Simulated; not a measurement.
**BH7OSi2: a spread of methods and bases**

Aim: run BH7OSi2 under a spread of inputs, and see what each costs and gives.

Program: an electronic-structure code, Gaussian basis. Level of theory: the settings change from run to run. These are calculated values, not measurements.

### Step 1. The geometry

The geometry comes from an earlier relaxation with PBE0-D4 in a triple-zeta def2 set; it is a stationary point, not always the lowest conformer.

SMILES `B[SiH2][SiH2]O`, 11 atoms, charge 0, spin multiplicity 1.

Atoms are counted from 1 here; the program's logs count them from 0.

Bond lengths: B1–Si2 1.990 Å, B1–H5 1.195 Å, B1–H6 1.195 Å, Si2–Si3 2.364 Å, Si2–H7 1.490 Å, Si2–H8 1.493 Å, Si3–O4 1.653 Å, Si3–H9 1.483 Å, Si3–H10 1.492 Å, O4–H11 0.958 Å. Angles: Si2–B1–H5 120.9°, Si2–B1–H6 121.0°, H5–B1–H6 117.9°, B1–Si2–Si3 105.7°, B1–Si2–H7 114.7°, B1–Si2–H8 113.8°, Si3–Si2–H7 107.6°, Si3–Si2–H8 106.1°, H7–Si2–H8 108.5°, Si2–Si3–O4 111.6°, Si2–Si3–H9 111.0°, Si2–Si3–H10 108.8°, O4–Si3–H9 105.5°, O4–Si3–H10 111.2°, H9–Si3–H10 108.6°, Si3–O4–H11 117.4°.

Coordinates:

| atom | x (Å) | y (Å) | z (Å) |
| --- | --- | --- | --- |
| B1 | -1.17363 | 1.89310 | -0.15319 |
| Si2 | -0.88841 | -0.03821 | -0.53927 |
| Si3 | 1.07835 | -0.63923 | 0.62671 |
| O4 | 1.46977 | -2.22676 | 0.38420 |
| H5 | -0.63809 | 2.73622 | -0.81009 |
| H6 | -1.81126 | 2.24455 | 0.79493 |
| H7 | -1.98215 | -0.93442 | -0.06974 |
| H8 | -0.62099 | -0.33089 | -1.97887 |
| H9 | 0.89270 | -0.49653 | 2.09153 |
| H10 | 2.18605 | 0.26259 | 0.19614 |
| H11 | 1.55317 | -2.52732 | -0.52163 |

### Step 2. B2GP-PLYP/aug-pcseg-2

Options: charge +1, multiplicity 2, a grid of angular degree 11.

in.yaml reads:

```yaml
crystal:
  periodic: [false, false, false]
  atoms:
    - {symbol: B, position_ang: [-1.173631, 1.893100, -0.153192]}
    - {symbol: Si, position_ang: [-0.888406, -0.038212, -0.539275]}
    - {symbol: Si, position_ang: [1.078347, -0.639234, 0.626707]}
    - {symbol: O, position_ang: [1.469771, -2.226757, 0.384199]}
    - {symbol: H, position_ang: [-0.638090, 2.736220, -0.810089]}
    - {symbol: H, position_ang: [-1.811261, 2.244553, 0.794930]}
    - {symbol: H, position_ang: [-1.982151, -0.934424, -0.069740]}
    - {symbol: H, position_ang: [-0.620994, -0.330892, -1.978868]}
    - {symbol: H, position_ang: [0.892701, -0.496533, 2.091527]}
    - {symbol: H, position_ang: [2.186048, 0.262593, 0.196137]}
    - {symbol: H, position_ang: [1.553168, -2.527315, -0.521635]}
basis:
  gaussian: {orbitals: aug-pcseg-2, final_grid: {core_spheres: 5, valence_spheres: 4, degree: 11}}
total_charge: 1
magnetization: {spin_polarized: true, initial_magnetization: 1}
hamiltonian: {xc: {name: B2GP-PLYP}}
output: {forces: true}
```

Command:

```bash
$ dft run in.yaml --threads 2 --pin off --events-out ev --progress --plain --max-ram 4352MiB
```

Standard output, shortened:

```text
Functional definition: B2GP-PLYP
  name "B2GP-PLYP"
  cite "Karton, Tarnopolsky, Lamère, Schatz & Martin, J. Phys. Chem. A 112, 12868 (2008) doi:10.1021/jp801805p"
  cite "Becke, Phys. Rev. A 38, 3098 (1988) doi:10.1103/PhysRevA.38.3098"
  cite "Lee, Yang & Parr, Phys. Rev. B 37, 785 (1988) doi:10.1103/PhysRevB.37.785"
[...]
2161 factors; integrals over basis functions are off by at most 7.9e-4 eV
[...]
mean field -18566.63948626 eV, -682.3114162000 hartree, gradient 5.7e-6 eV, S^2 0.776565; 3 other end points of the search recorded, 0 dependent functions left out
12 core orbitals not correlated: weight in the atoms' cores, before any rotation towards them, 1.000 or more for the frozen orbitals, at most 0.000 for the correlated occupied ones
reference -18566.63964097 eV, -682.3114218853 hartree; 12, 11 occupied and 329, 330 virtual orbitals, 2161 factors
second order -17.80121861 eV of doubles, -0.00000000 eV of singles
[...]
Total energy: -18573.04807967 eV, -682.5469276637 hartree
Atom 0 at    -1.173631     1.893100    -0.153192 Å, force     0.507054     1.868890     0.938429 eV/Å
Atom 1 at    -0.888406    -0.038212    -0.539275 Å, force    -2.076345    -0.896271    -1.721495 eV/Å
Atom 2 at     1.078347    -0.639234     0.626707 Å, force     2.966622    -0.916947     2.107160 eV/Å
Atom 3 at     1.469771    -2.226757     0.384199 Å, force    -1.170985     1.202317    -0.297842 eV/Å
Atom 4 at    -0.638090     2.736220    -0.810089 Å, force    -0.155155    -0.511077    -0.145130 eV/Å
Atom 5 at    -1.811261     2.244553     0.794930 Å, force    -0.041325    -0.458795    -0.305508 eV/Å
Atom 6 at    -1.982151    -0.934424    -0.069740 Å, force     0.445247     0.066374     0.069599 eV/Å
Atom 7 at    -0.620994    -0.330892    -1.978868 Å, force     0.200127    -0.040326     0.412246 eV/Å
Atom 8 at     0.892701    -0.496533     2.091527 Å, force    -0.484249     0.022233    -0.369634 eV/Å
Atom 9 at     2.186048     0.262593     0.196137 Å, force    -0.548445     0.023209    -0.483440 eV/Å
Atom 10 at     1.553168    -2.527315    -0.521635 Å, force     0.357453    -0.359608    -0.204386 eV/Å
Dipole moment:    -0.170932     0.321899    -0.305791 e Å
```

Run time: 2.1 min. Hardware: 2 threads of Arm Neoverse V1, shared host; peak memory 2 GiB.

Largest force 3.753 eV/Å, ⟨S²⟩ 0.777.

### Step 3. B3LYP/cc-pVTZ

Set apart from the defaults: atoms shaken by 0.08 Å.

in.yaml reads:

```yaml
crystal:
  periodic: [false, false, false]
  atoms:
    - {symbol: B, position_ang: [-1.203233, 1.852671, -0.095232]}
    - {symbol: Si, position_ang: [-0.782731, -0.041919, -0.451204]}
    - {symbol: Si, position_ang: [1.181216, -0.771720, 0.615245]}
    - {symbol: O, position_ang: [1.326963, -2.269012, 0.410452]}
    - {symbol: H, position_ang: [-0.668441, 2.701768, -0.850888]}
    - {symbol: H, position_ang: [-1.904758, 2.154745, 0.800020]}
    - {symbol: H, position_ang: [-1.937774, -0.933300, -0.100935]}
    - {symbol: H, position_ang: [-0.659999, -0.312372, -1.982419]}
    - {symbol: H, position_ang: [0.986051, -0.287355, 1.989455]}
    - {symbol: H, position_ang: [2.225754, 0.308254, 0.290944]}
    - {symbol: H, position_ang: [1.467441, -2.582982, -0.698023]}
basis:
  gaussian: {orbitals: cc-pVTZ}
hamiltonian: {xc: {name: B3LYP}}
output: {forces: true}
```

Same command.

Standard output, shortened:

```text
Functional definition: B3LYP
  name "B3LYP"
  cite "Stephens, Devlin, Chabalowski & Frisch, J. Phys. Chem. 98, 11623 (1994) doi:10.1021/j100096a001"
  cite "Becke, Phys. Rev. A 38, 3098 (1988) doi:10.1103/PhysRevA.38.3098"
  cite "Lee, Yang & Parr, Phys. Rev. B 37, 785 (1988) doi:10.1103/PhysRevB.37.785"
  cite "Vosko, Wilk & Nusair, Can. J. Phys. 58, 1200 (1980) doi:10.1139/p80-159"
[...]
1367 factors; their error is unknown
[...]
mean field -18594.11293034 eV, -683.3210466476 hartree, gradient 3.0e-5 eV, S^2 0.000000; 0 other end points of the search recorded, 0 dependent functions left out
[...]
reference -18594.11322529 eV, -683.3210574868 hartree; 24, 24 occupied and 202, 202 virtual orbitals, 1367 factors
Total energy: -18594.11322529 eV, -683.3210574868 hartree
Atom 0 at    -1.203233     1.852671    -0.095232 Å, force     0.769129     0.875369    -1.091504 eV/Å
Atom 1 at    -0.782731    -0.041919    -0.451204 Å, force    -0.488506    -0.648797    -1.372062 eV/Å
Atom 2 at     1.181216    -0.771720     0.615245 Å, force    -0.984863     7.647381     0.711727 eV/Å
Atom 3 at     1.326963    -2.269012     0.410452 Å, force     1.942955    -7.381406    -5.889333 eV/Å
Atom 4 at    -0.668441     2.701768    -0.850888 Å, force    -0.671598    -0.673391     0.965754 eV/Å
Atom 5 at    -1.904758     2.154745     0.800020 Å, force    -0.110235     0.302595     0.166274 eV/Å
Atom 6 at    -1.937774    -0.933300    -0.100935 Å, force     0.163836     0.022578     0.206155 eV/Å
Atom 7 at    -0.659999    -0.312372    -1.982419 Å, force     0.104141     0.260690     0.833306 eV/Å
Atom 8 at     0.986051    -0.287355     1.989455 Å, force    -0.080895    -0.715100     0.637127 eV/Å
Atom 9 at     2.225754     0.308254     0.290944 Å, force     0.032570    -1.003019    -0.397321 eV/Å
Atom 10 at     1.467441    -2.582982    -0.698023 Å, force    -0.676534     1.313100     5.229878 eV/Å
Dipole moment:     0.234653    -0.247040    -0.202914 e Å
```

Wall time 7.5 s (2 threads of Arm Neoverse V1, shared host); peak memory 0.58 GiB.

Largest force 9.641 eV/Å, dipole 1.90 D.

### Step 4. revPBE0/cc-pVTZ

This run has charge -1, multiplicity 2.

in.yaml reads:

```yaml
crystal:
  periodic: [false, false, false]
  atoms:
    - {symbol: B, position_ang: [-1.173631, 1.893100, -0.153192]}
    - {symbol: Si, position_ang: [-0.888406, -0.038212, -0.539275]}
    - {symbol: Si, position_ang: [1.078347, -0.639234, 0.626707]}
    - {symbol: O, position_ang: [1.469771, -2.226757, 0.384199]}
    - {symbol: H, position_ang: [-0.638090, 2.736220, -0.810089]}
    - {symbol: H, position_ang: [-1.811261, 2.244553, 0.794930]}
    - {symbol: H, position_ang: [-1.982151, -0.934424, -0.069740]}
    - {symbol: H, position_ang: [-0.620994, -0.330892, -1.978868]}
    - {symbol: H, position_ang: [0.892701, -0.496533, 2.091527]}
    - {symbol: H, position_ang: [2.186048, 0.262593, 0.196137]}
    - {symbol: H, position_ang: [1.553168, -2.527315, -0.521635]}
basis:
  gaussian: {orbitals: cc-pVTZ}
total_charge: -1
magnetization: {spin_polarized: true, initial_magnetization: 1}
hamiltonian: {xc: {name: revPBE0}}
output: {forces: true}
```

Same command.

Standard output, shortened:

```text
Functional definition: revPBE0
  name "revPBE0"
  cite "Zhang & Yang, Phys. Rev. Lett. 80, 890 (1998) doi:10.1103/PhysRevLett.80.890"
  cite "Adamo & Barone, J. Chem. Phys. 110, 6158 (1999) doi:10.1063/1.478522"
  cite "Perdew, Burke & Ernzerhof, Phys. Rev. Lett. 77, 3865 (1996) doi:10.1103/PhysRevLett.77.3865"
[...]
1367 factors; their error is unknown
[...]
mean field -18590.74491099 eV, -683.1972742193 hartree, gradient 5.9e-5 eV, S^2 0.755357; 0 other end points of the search recorded, 0 dependent functions left out
[...]
reference -18590.74495420 eV, -683.1972758074 hartree; 25, 24 occupied and 201, 202 virtual orbitals, 1367 factors
Total energy: -18590.74495420 eV, -683.1972758074 hartree
Atom 0 at    -1.173631     1.893100    -0.153192 Å, force    -0.062771    -0.317274    -0.111108 eV/Å
Atom 1 at    -0.888406    -0.038212    -0.539275 Å, force     0.216074     1.355677     0.523741 eV/Å
Atom 2 at     1.078347    -0.639234     0.626707 Å, force    -1.330212     0.766768    -0.795442 eV/Å
Atom 3 at     1.469771    -2.226757     0.384199 Å, force     0.967130    -1.555435     0.136709 eV/Å
Atom 4 at    -0.638090     2.736220    -0.810089 Å, force     0.200591     0.205070    -0.236952 eV/Å
Atom 5 at    -1.811261     2.244553     0.794930 Å, force    -0.204307     0.037773     0.307873 eV/Å
Atom 6 at    -1.982151    -0.934424    -0.069740 Å, force    -0.165565    -0.446538     0.003667 eV/Å
Atom 7 at    -0.620994    -0.330892    -1.978868 Å, force     0.055596    -0.354114    -0.343103 eV/Å
Atom 8 at     0.892701    -0.496533     2.091527 Å, force     0.159890    -0.027742     0.276141 eV/Å
Atom 9 at     2.186048     0.262593     0.196137 Å, force     0.310284     0.091489     0.086756 eV/Å
Atom 10 at     1.553168    -2.527315    -0.521635 Å, force    -0.146711     0.244327     0.151718 eV/Å
Dipole moment:     0.845467    -1.301133    -0.059960 e Å
```

It took 13 s on 2 threads of Arm Neoverse V1, shared host; peak memory 0.71 GiB.

Largest force 1.837 eV/Å, ⟨S²⟩ 0.755.

### Step 5. r2SCAN/def2-TZVPP

Set apart from the defaults: atoms shaken by 0.15 Å, a grid of angular degree 11, finite nuclei, D4 dispersion.

in.yaml reads:

```yaml
crystal:
  periodic: [false, false, false]
  atoms:
    - {symbol: B, position_ang: [-1.049271, 1.868937, -0.241308]}
    - {symbol: Si, position_ang: [-0.874617, 0.035642, -0.565247]}
    - {symbol: Si, position_ang: [0.830583, -0.689383, 0.653203]}
    - {symbol: O, position_ang: [1.379709, -2.041912, 0.484867]}
    - {symbol: H, position_ang: [-0.589630, 2.685835, -1.128087]}
    - {symbol: H, position_ang: [-1.944632, 2.215919, 1.034906]}
    - {symbol: H, position_ang: [-1.845388, -1.028818, -0.051608]}
    - {symbol: H, position_ang: [-0.271506, -0.260420, -1.927071]}
    - {symbol: H, position_ang: [1.074566, -0.459043, 2.048470]}
    - {symbol: H, position_ang: [2.218204, 0.065176, 0.144123]}
    - {symbol: H, position_ang: [1.543745, -2.619884, -0.537855]}
basis:
  gaussian: {orbitals: def2-TZVPP, final_grid: {core_spheres: 5, valence_spheres: 4, degree: 11}, nuclear_model: gaussian}
hamiltonian: {xc: {name: r2SCAN}, dispersion: d4}
```

Launched as before.

Standard output:

```text
Functional definition: r2SCAN
  name "r2SCAN"
  cite "Furness, Kaplan, Ning, Perdew & Sun, J. Phys. Chem. Lett. 11, 8208 (2020) doi:10.1021/acs.jpclett.0c02405"
  cite "Furness, Kaplan, Ning, Perdew & Sun, J. Phys. Chem. Lett. 11, 9248 (2020) doi:10.1021/acs.jpclett.0c03077"
  parent r2scan
  parameter k0 = 0.174
  parameter k1 = 0.065
  parameter a1 = 4.9479
  exchange = r2scan_x(k0 = k0, k1 = k1, a1 = a1)
  correlation = r2scan_c
1309 factors; their error is unknown
mean field evaluation 1: about -18580.0720 eV, gradient 6.2e1 eV
mean field evaluation 2: about -18520.1158 eV, gradient 1.5e2 eV
mean field evaluation 4: about -18586.4127 eV, gradient 1.6e1 eV
mean field evaluation 8: about -18587.2856 eV, gradient 3.2e-1 eV
mean field evaluation 16: about -18587.2754 eV, gradient 2.8e-3 eV
mean field -18587.27535678 eV, -683.0697704539 hartree, gradient 3.0e-5 eV, S^2 0.000000; 0 other end points of the search recorded, 0 dependent functions left out
reference -18587.27537168 eV, -683.0697710014 hartree; 24, 24 occupied and 220, 220 virtual orbitals, 1309 factors
Total energy: -18587.33745233 eV, -683.0720524234 hartree
```

Wall time 4.1 s (2 threads of Arm Neoverse V1, shared host).

(Part 1 of 2 ends here.)
